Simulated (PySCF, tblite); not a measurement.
# C₈H₁₈Cl₂S₂Si: NMR shifts, part 1 of 2

Aim: compute the NMR shifts of C₈H₁₈Cl₂S₂Si (`CCCCS[Si](Cl)(Cl)SCCCC`).

Programs: tblite 0.8.0 and PySCF 2.14.0, with routines of our own; each step states its level. All values are computed. Atoms count from 0.

**What was measured.**

U. Herzog, Habilitationsschrift, TU Bergakademie Freiberg, 2002/2003 reports, for a solution: $^{29}$Si shift of Si5 against TMS 14.1 ppm.

How close the calculation comes is told below.

## 1. The starting structure

31 atoms, charge 0, multiplicity 1; geometry from: force field, distance geometry or constructed start.

## 2. Relaxing the molecule with GFN2-xTB

The job: settings as JSON, then the geometry in Å.

```
{"job": {"kind": "relax", "xc": "GFN2-xTB", "basis": "xTB"}, "charge": 0, "multiplicity": 1}
C     -2.886700     2.851600     0.483700
C     -2.819500     2.356800     1.913000
C     -3.516600     1.008900     2.141400
C     -3.012600    -0.160000     1.296000
S     -1.285300    -0.582600     1.685100
Si    -0.821100    -2.130400     0.284400
Cl    -2.161800    -3.653600     0.450400
Cl    -0.994600    -1.418100    -1.616100
S      1.161400    -2.847100     0.647300
C      2.241700    -1.430600     0.310700
C      2.846000    -1.526800    -1.093700
C      3.775000    -0.344000    -1.367500
C      4.383800    -0.423700    -2.752900
H     -3.926100     2.894500     0.134400
H     -2.472800     3.866800     0.416600
H     -2.324500     2.212000    -0.187300
H     -1.767400     2.298500     2.232100
H     -3.290100     3.095700     2.570600
H     -4.590100     1.145000     1.924700
H     -3.460100     0.754600     3.208500
H     -3.122000     0.062700     0.237900
H     -3.636500    -1.037500     1.516900
H      3.051500    -1.447900     1.060100
H      1.711000    -0.485200     0.440600
H      3.416300    -2.456700    -1.191400
H      2.051600    -1.543500    -1.848100
H      4.582600    -0.316100    -0.623700
H      3.220300     0.598400    -1.273300
H      4.978100    -1.338500    -2.875900
H      5.048400     0.431100    -2.930200
H      3.612900    -0.416500    -3.529300
```

Command:

```
> OMP_NUM_THREADS=2 python large_run.py task.json out
```

The driver reads the jobs from task.json and runs them one after another.

The log of the run:

```text
step      E/eV     max force
  0   -1190.86703    0.847
  1   -1190.90660    0.364
  2   -1190.91972    0.170
  3   -1190.92606    0.170
  4   -1190.93080    0.184
  5   -1190.93532    0.153
  6   -1190.93895    0.149
  7   -1190.94157    0.118
  8   -1190.94382    0.119
  9   -1190.94607    0.087
 10   -1190.94712    0.069
 11   -1190.94875    0.067
 12   -1190.94939    0.070
 13   -1190.95121    0.075
 14   -1190.95240    0.062
 15   -1190.95351    0.066
 16   -1190.95458    0.063
 17   -1190.95624    0.081
 18   -1190.95825    0.109
 19   -1190.95997    0.093
 20   -1190.96096    0.055
 21   -1190.96160    0.050
 22   -1190.96219    0.052
 23   -1190.96272    0.038
 24   -1190.96312    0.036
 25   -1190.96343    0.035
 26   -1190.96376    0.041
 27   -1190.96409    0.037
 28   -1190.96441    0.037
 29   -1190.96471    0.033
 30   -1190.96505    0.033
 31   -1190.96539    0.034
 32   -1190.96565    0.036
 33   -1190.96584    0.036
 34   -1190.96601    0.033
 35   -1190.96621    0.029
 36   -1190.96640    0.027
 37   -1190.96654    0.023
 38   -1190.96665    0.024
 39   -1190.96677    0.023
 40   -1190.96692    0.026
 41   -1190.96710    0.028
 42   -1190.96729    0.029
 43   -1190.96748    0.040
 44   -1190.96767    0.040
 45   -1190.96788    0.028
 46   -1190.96811    0.027
 47   -1190.96836    0.031
 48   -1190.96860    0.036
 49   -1190.96880    0.028
 50   -1190.96900    0.027
 51   -1190.96920    0.026
 52   -1190.96942    0.034
 53   -1190.96962    0.031
 54   -1190.96980    0.024
 55   -1190.97000    0.027
 56   -1190.97025    0.039
 57   -1190.97058    0.046
 58   -1190.97094    0.038
 59   -1190.97126    0.032
 60   -1190.97151    0.026
 61   -1190.97172    0.037
 62   -1190.97192    0.032
 63   -1190.97210    0.026
 64   -1190.97226    0.028
 65   -1190.97245    0.035
 66   -1190.97268    0.042
 67   -1190.97299    0.033
 68   -1190.97333    0.037
 69   -1190.97366    0.039
 70   -1190.97396    0.053
 71   -1190.97426    0.052
 72   -1190.97458    0.035
 73   -1190.97491    0.039
 74   -1190.97518    0.038
 75   -1190.97540    0.038
 76   -1190.97556    0.028
 77   -1190.97572    0.026
 78   -1190.97588    0.031
 79   -1190.97608    0.042
 80   -1190.97643    0.042
 81   -1190.97683    0.046
 82   -1190.97730    0.040
 83   -1190.97779    0.046
 84   -1190.97824    0.044
 85   -1190.97872    0.050
 86   -1190.97933    0.057
 87   -1190.98011    0.054
 88   -1190.98096    0.061
 89   -1190.98172    0.046
 90   -1190.98226    0.051
 91   -1190.98237    0.076
 92   -1190.98313    0.052
 93   -1190.98371    0.046
 94   -1190.98476    0.059
 95   -1190.98573    0.067
 96   -1190.98679    0.063
 97   -1190.98765    0.065
 98   -1190.98835    0.075
 99   -1190.98929    0.084
100   -1190.99033    0.051
101   -1190.99171    0.049
102   -1190.99235    0.056
103   -1190.99358    0.049
104   -1190.99425    0.044
105   -1190.99465    0.037
106   -1190.99502    0.036
107   -1190.99530    0.032
108   -1190.99573    0.045
109   -1190.99608    0.047
110   -1190.99657    0.039
111   -1190.99694    0.036
112   -1190.99730    0.032
113   -1190.99764    0.033
114   -1190.99794    0.034
115   -1190.99821    0.033
116   -1190.99848    0.033
117   -1190.99879    0.035
118   -1190.99913    0.036
119   -1190.99947    0.045
120   -1190.99976    0.034
121   -1191.00000    0.035
122   -1191.00026    0.029
123   -1191.00061    0.038
124   -1191.00093    0.050
125   -1191.00120    0.043
126   -1191.00144    0.027
127   -1191.00164    0.030
128   -1191.00185    0.031
129   -1191.00210    0.032
130   -1191.00237    0.026
131   -1191.00259    0.024
132   -1191.00275    0.026
133   -1191.00290    0.026
134   -1191.00306    0.023
135   -1191.00319    0.019
```

The steps of the relaxation:

| step | energy from step 0 (eV) | largest force (eV/Å) |
| --- | --- | --- |
| 0 | 0.0000 | 0.8472 |
| 1 | -0.0396 | 0.3645 |
| 2 | -0.0527 | 0.1697 |
| 3 | -0.0590 | 0.1697 |
| 4 | -0.0638 | 0.1843 |
| 5 | -0.0683 | 0.1539 |
| 6 | -0.0719 | 0.1495 |
| 7 | -0.0745 | 0.1178 |
| 8 | -0.0768 | 0.1187 |
| 19 | -0.0929 | 0.0931 |
| 30 | -0.0980 | 0.0327 |
| 41 | -0.1001 | 0.0286 |
| 52 | -0.1024 | 0.0343 |
| 63 | -0.1051 | 0.0262 |
| 75 | -0.1084 | 0.0377 |
| 86 | -0.1123 | 0.0569 |
| 97 | -0.1206 | 0.0651 |
| 108 | -0.1287 | 0.0450 |
| 119 | -0.1324 | 0.0450 |
| 131 | -0.1356 | 0.0244 |
| 132 | -0.1357 | 0.0268 |
| 133 | -0.1359 | 0.0260 |
| 134 | -0.1360 | 0.0235 |
| 135 | -0.1362 | 0.0190 |

Close pairs (by a distance rule), those that changed most:

| bond | before (Å) | after (Å) | change (Å) |
| --- | --- | --- | --- |
| C3–S4 | 1.820 | 1.840 | +0.020 |
| S8–C9 | 1.813 | 1.832 | +0.019 |
| C9–C10 | 1.532 | 1.518 | -0.014 |
| C9–H22 | 1.103 | 1.090 | -0.014 |
| Si5–Cl6 | 2.036 | 2.024 | -0.012 |
| S4–Si5 | 2.138 | 2.150 | +0.011 |
| C0–H14 | 1.098 | 1.087 | -0.011 |
| C3–H21 | 1.099 | 1.088 | -0.011 |

The final coordinates are the input of the step that follows.

## 3. Geometry optimisation at PBE0-D3(BJ)/def2-SVP

The job: settings as JSON, then the geometry in Å.

```
{"job": {"xc": "PBE0", "basis": "def2-SVP", "d3": "d3bj", "grid": 1, "kind": "geom"}, "charge": 0, "multiplicity": 1}
C     -2.993263     3.046397     0.386760
C     -2.548994     2.334826     1.658914
C     -3.168535     0.946576     1.815321
C     -2.625377    -0.077082     0.832737
S     -0.842312    -0.402092     1.151888
Si    -0.690272    -2.411369     0.402283
Cl    -2.047688    -3.613731     1.301698
Cl    -1.109400    -2.421435    -1.590408
S      1.254797    -3.189980     0.839167
C      2.341295    -1.743078     0.553350
C      2.547442    -1.440491    -0.919721
C      3.581902    -0.330368    -1.099785
C      3.844383    -0.038734    -2.571392
H     -4.076882     3.141590     0.359115
H     -2.561521     4.042954     0.342286
H     -2.674241     2.505451    -0.499939
H     -1.461965     2.235284     1.665733
H     -2.834860     2.939692     2.521614
H     -4.250479     1.009097     1.672172
H     -2.985430     0.583815     2.828622
H     -2.703850     0.268623    -0.196119
H     -3.153017    -1.022645     0.942521
H      3.283333    -2.022447     1.024570
H      1.911244    -0.894251     1.083609
H      2.883746    -2.344925    -1.431949
H      1.601061    -1.132089    -1.369486
H      4.515137    -0.627577    -0.616075
H      3.223457     0.574712    -0.604681
H      4.224295    -0.925468    -3.072860
H      4.579574     0.755320    -2.674816
H      2.929205     0.271118    -3.070102
```

The log of the run:

```text
step   0  E = -2320.23866663  max force = 0.020120
step   1  E = -2320.24327802  max force = 0.004096
step   2  E = -2320.24391401  max force = 0.002083
step   3  E = -2320.24450578  max force = 0.001810
step   4  E = -2320.24504685  max force = 0.003910
step   5  E = -2320.24554264  max force = 0.004206
step   6  E = -2320.24631399  max force = 0.003119
step   7  E = -2320.24640348  max force = 0.005261
step   8  E = -2320.24660843  max force = 0.005467
step   9  E = -2320.24548517  max force = 0.008359
step  10  E = -2320.24678674  max force = 0.001897
step  11  E = -2320.24704678  max force = 0.001222
step  12  E = -2320.24714648  max force = 0.001361
step  13  E = -2320.24728090  max force = 0.000954
step  14  E = -2320.24738654  max force = 0.000750
step  15  E = -2320.24745625  max force = 0.000579
step  16  E = -2320.24743774  max force = 0.000688
step  17  E = -2320.24742187  max force = 0.000427
step  18  E = -2320.24742777  max force = 0.000390
step  19  E = -2320.24742151  max force = 0.000209
step  20  E = -2320.24742204  max force = 0.000120
optimisation converged
```

It took 15 min on 2 threads of Arm Neoverse N1, shared host; peak memory 1.8 GiB.

The steps of the relaxation: (the energy doesn't fall at every step)

| step | energy from step 0 (eV) | largest force component (eV/Å) |
| --- | --- | --- |
| 0 | 0.0000 | 1.0346 |
| 1 | -0.1255 | 0.2106 |
| 2 | -0.1428 | 0.1071 |
| 3 | -0.1589 | 0.0931 |
| 4 | -0.1736 | 0.2011 |
| 5 | -0.1871 | 0.2163 |
| 6 | -0.2081 | 0.1604 |
| 7 | -0.2105 | 0.2705 |
| 8 | -0.2161 | 0.2811 |
| 9 | -0.1855 | 0.4298 |
| 10 | -0.2210 | 0.0975 |
| 11 | -0.2280 | 0.0628 |
| 12 | -0.2307 | 0.0700 |
| 13 | -0.2344 | 0.0491 |
| 14 | -0.2373 | 0.0386 |
| 15 | -0.2392 | 0.0298 |
| 16 | -0.2387 | 0.0354 |
| 17 | -0.2382 | 0.0220 |
| 18 | -0.2384 | 0.0201 |
| 19 | -0.2382 | 0.0107 |
| 20 | -0.2382 | 0.0062 |

Distances of close pairs at the start and the end, largest changes first:

| bond | before (Å) | after (Å) | change (Å) |
| --- | --- | --- | --- |
| Si5–Cl7 | 2.036 | 2.078 | +0.042 |
| S4–Si5 | 2.150 | 2.113 | -0.037 |
| Si5–Cl6 | 2.024 | 2.056 | +0.032 |
| Si5–S8 | 2.140 | 2.110 | -0.030 |
| C12–H28 | 1.087 | 1.102 | +0.014 |
| C0–H15 | 1.087 | 1.101 | +0.014 |
| C0–H13 | 1.088 | 1.102 | +0.014 |
| C12–H30 | 1.087 | 1.102 | +0.014 |

The next job starts from the end point, and lists it.

| at the end point | value |
| --- | --- |
| point group (found at 0.08 Å tolerance) | C1 |
| rotational constants (GHz, main isotopes) | 0.451, 0.347, 0.250 |
| dipole moment (D) | 3.16 |

## 4. NMR shifts: GIAO PBE0/pcSseg-2

The job: settings as JSON, then the geometry in Å.

```
{"job": {"kind": "nmr", "xc": "PBE0", "basis": "pcSseg-2", "pop": true}, "charge": 0, "multiplicity": 1}
C     -1.515630     1.825079    -0.613657
C     -1.314622     1.829363     0.893823
C     -2.418457     1.127197     1.678016
C     -2.601474    -0.351604     1.368650
S     -1.097724    -1.297949     1.841450
Si    -0.913792    -2.802226     0.368472
Cl    -2.032300    -4.489399     0.730378
Cl    -1.599049    -2.092274    -1.460475
S      1.091024    -3.459015     0.344403
C      2.014271    -1.876756     0.473023
C      1.854011    -0.942823    -0.710014
C      2.710885     0.309527    -0.579328
C      2.546171     1.260224    -1.753817
H     -2.486873     2.266552    -0.891256
H     -0.732061     2.410239    -1.118367
H     -1.481716     0.807633    -1.032627
H     -0.345827     1.360870     1.139098
H     -1.247616     2.869060     1.254630
H     -3.386528     1.618999     1.472616
H     -2.239312     1.250796     2.759410
H     -2.799538    -0.517559     0.300317
H     -3.442041    -0.770828     1.939325
H      3.060328    -2.203950     0.581420
H      1.725088    -1.383289     1.412721
H      2.101136    -1.482113    -1.640162
H      0.796122    -0.645678    -0.802218
H      3.771941     0.020624    -0.477323
H      2.448664     0.829404     0.359313
H      2.829772     0.776324    -2.701883
H      3.169888     2.159206    -1.637999
H      1.499661     1.589213    -1.853394
```

Level: GIAO PBE0/pcSseg-2 NMR shielding, non-relativistic, gas phase.

The log of the run:

```text
start: PBE on a coarse grid of 26633 points
cycle   1  E = -2320.8356862975  dE =  8.068e-01  |g| = 8.421e-01  |ddm| = 4.156e+00
cycle   2  E = -2320.5148746136  dE =  3.208e-01  |g| = 1.380e+00  |ddm| = 1.907e+00
cycle   3  E = -2321.0101382339  dE = -4.953e-01  |g| = 2.277e-01  |ddm| = 1.547e+00
cycle   4  E = -2321.0225219725  dE = -1.238e-02  |g| = 9.293e-02  |ddm| = 5.530e-01
cycle   5  E = -2321.0245581643  dE = -2.036e-03  |g| = 2.985e-02  |ddm| = 1.677e-01
cycle   6  E = -2321.0247578652  dE = -1.997e-04  |g| = 6.404e-03  |ddm| = 4.443e-02
final grid: 221819 points
cycle   7  E = -2321.2753698770  dE = -1.138e-02  |g| = 4.900e-02  |ddm| = 4.229e-01
cycle   8  E = -2321.2749303383  dE =  4.395e-04  |g| = 6.280e-02  |ddm| = 1.330e-01
cycle   9  E = -2321.2759171317  dE = -9.868e-04  |g| = 7.240e-03  |ddm| = 9.977e-02
cycle  10  E = -2321.2759304257  dE = -1.329e-05  |g| = 2.840e-03  |ddm| = 1.627e-02
cycle  11  E = -2321.2759334948  dE = -3.069e-06  |g| = 8.690e-04  |ddm| = 4.818e-03
cycle  12  E = -2321.2759379648  dE = -4.470e-06  |g| = 2.483e-04  |ddm| = 1.632e-03
cycle  13  E = -2321.2759362603  dE =  1.705e-06  |g| = 5.862e-05  |ddm| = 4.271e-04
converged SCF energy = -2321.2759362603

GIAO shielding tensors (ppm)
atom      isotropic    diamagn.    paramagn.     s11        s22        s33       span
  0 C      170.101     246.689     -76.588    156.906    171.516    181.881     24.975
  1 C      163.194     247.261     -84.067    154.200    163.446    171.936     17.735
  2 C      150.890     238.540     -87.650    139.410    155.171    158.088     18.678
  3 C      150.672     244.996     -94.324    127.291    147.745    176.980     49.689
  4 S      580.788    1061.383    -480.595    467.600    564.606    710.159    242.558
  5 Si     303.212     876.621    -573.409    274.149    282.919    352.568     78.419
  6 Cl     779.862    1146.094    -366.232    632.708    743.692    963.187    330.479
  7 Cl     768.631    1151.549    -382.917    610.082    765.836    929.976    319.895
  8 S      529.778    1057.049    -527.271    428.649    496.066    664.617    235.969
  9 C      146.022     248.217    -102.195    125.015    143.457    169.593     44.577
 10 C      143.810     251.871    -108.061    121.999    136.839    172.591     50.591
 11 C      156.063     241.460     -85.397    144.508    152.438    171.242     26.734
 12 C      167.456     240.459     -73.003    156.677    160.694    184.997     28.319
 13 H       30.748      30.083       0.665     26.751     27.614     37.880     11.129
 14 H       30.208      32.800      -2.593     25.867     27.959     36.797     10.930
 15 H       29.892      35.670      -5.778     24.627     28.921     36.128     11.502
 16 H       29.355      35.979      -6.624     25.760     28.996     33.310      7.550
 17 H       29.878      30.402      -0.525     24.215     28.071     37.347     13.132
 18 H       29.649      26.884       2.765     24.222     27.591     37.133     12.911
 19 H       29.527      28.563       0.965     24.222     28.152     36.209     11.987
 20 H       28.124      33.433      -5.309     23.625     29.364     31.384      7.759
 21 H       28.159      28.114       0.045     20.903     27.877     35.696     14.793
 22 H       28.938      29.645      -0.707     22.274     28.612     35.927     13.653
 23 H       28.195      34.423      -6.228     24.246     29.146     31.193      6.948
 24 H       29.749      33.588      -3.839     25.614     30.772     32.860      7.246
 25 H       29.340      40.164     -10.824     22.978     29.424     35.618     12.640
 26 H       30.083      29.104       0.979     24.589     29.729     35.931     11.342
 27 H       30.019      34.542      -4.523     26.392     30.233     33.430      7.038
 28 H       30.364      28.742       1.621     26.373     28.202     36.516     10.143
 29 H       30.105      27.808       2.297     25.789     26.704     37.823     12.035
 30 H       30.315      33.467      -3.152     24.904     30.423     35.616     10.712
```

Run time: 3 min. Hardware: 2 threads of Arm Neoverse N1, shared host; peak memory 2.3 GiB.

The references, computed at this level on geometries of the same kind, shield at (ppm): $^{1}$H TMS 31.25, $^{13}$C TMS 184.1, $^{29}$Si TMS 341.3, $^{33}$S CS2 503, $^{35}$Cl HCl 941. Their shielding less the atom's gives the shift. The references are single molecules in the gas phase. Atoms listed in one row are averaged.

| atoms | environment | σ (ppm) | δ (ppm) | measured |
| --- | --- | --- | --- | --- |
| C2, C10 | sp3 CH2 | 147.3 | 36.8 | – |
| C3, C9 | sp3 CH2 bonded to S | 148.3 | 35.8 | – |
| C1, C11 | sp3 CH2 | 159.6 | 24.5 | – |
| C0, C12 | methyl carbon | 168.8 | 15.3 | – |
| H20, H21, H22, H23 | hydrogen on an sp3 CH2 bonded to S | 28.35 | 2.89 | – |
| H18, H19, H24, H25 | hydrogen on an sp3 CH2 | 29.57 | 1.68 | – |
| H16, H17, H26, H27 | hydrogen on an sp3 CH2 | 29.83 | 1.41 | – |
| H13, H14, H15, H28, H29, H30 | hydrogen on a methyl carbon | 30.27 | 0.97 | – |
| S4, S8 | sulfur bonded to C, Si | 555 | -52 | – |
| Si5 | silicon bonded to 2 Cl, 2 S | 303.2 | 38.1 | 14.1 |
| Cl6, Cl7 | chlorine bonded to Si | 774 | 167 | – |

Measured data from: solution; U. Herzog, Habilitationsschrift, TU Bergakademie Freiberg, 2002/2003, against TMS.

Charges from the same density, by scheme (e):

| atoms | Mulliken | IAO | Hirshfeld | ESP fit |
| --- | --- | --- | --- | --- |
| C0, C12 | -0.08 | -0.42 | -0.12 | -0.31 |
| C1, C11 | -0.05 | -0.25 | -0.07 | 0.14 |
| C2, C10 | -0.04 | -0.25 | -0.08 | -0.09 |
| C3, C9 | -0.14 | -0.32 | -0.07 | -0.11 |
| S4, S8 | -0.16 | -0.16 | -0.05 | -0.12 |
| Si5 | 0.59 | 0.88 | 0.29 | 0.03 |
| Cl6, Cl7 | -0.24 | -0.30 | -0.10 | -0.07 |

Mayer bond orders: C0–C1 0.96, C1–C2 0.97, C2–C3 0.94, C3–S4 0.96, S4–Si5 1.07, Si5–Cl6 1.03, Si5–Cl7 0.99, Si5–S8 1.16, S8–C9 0.87, C9–C10 0.91, C10–C11 0.94, C11–C12 0.97.

(Continued in part 2 of 2.)
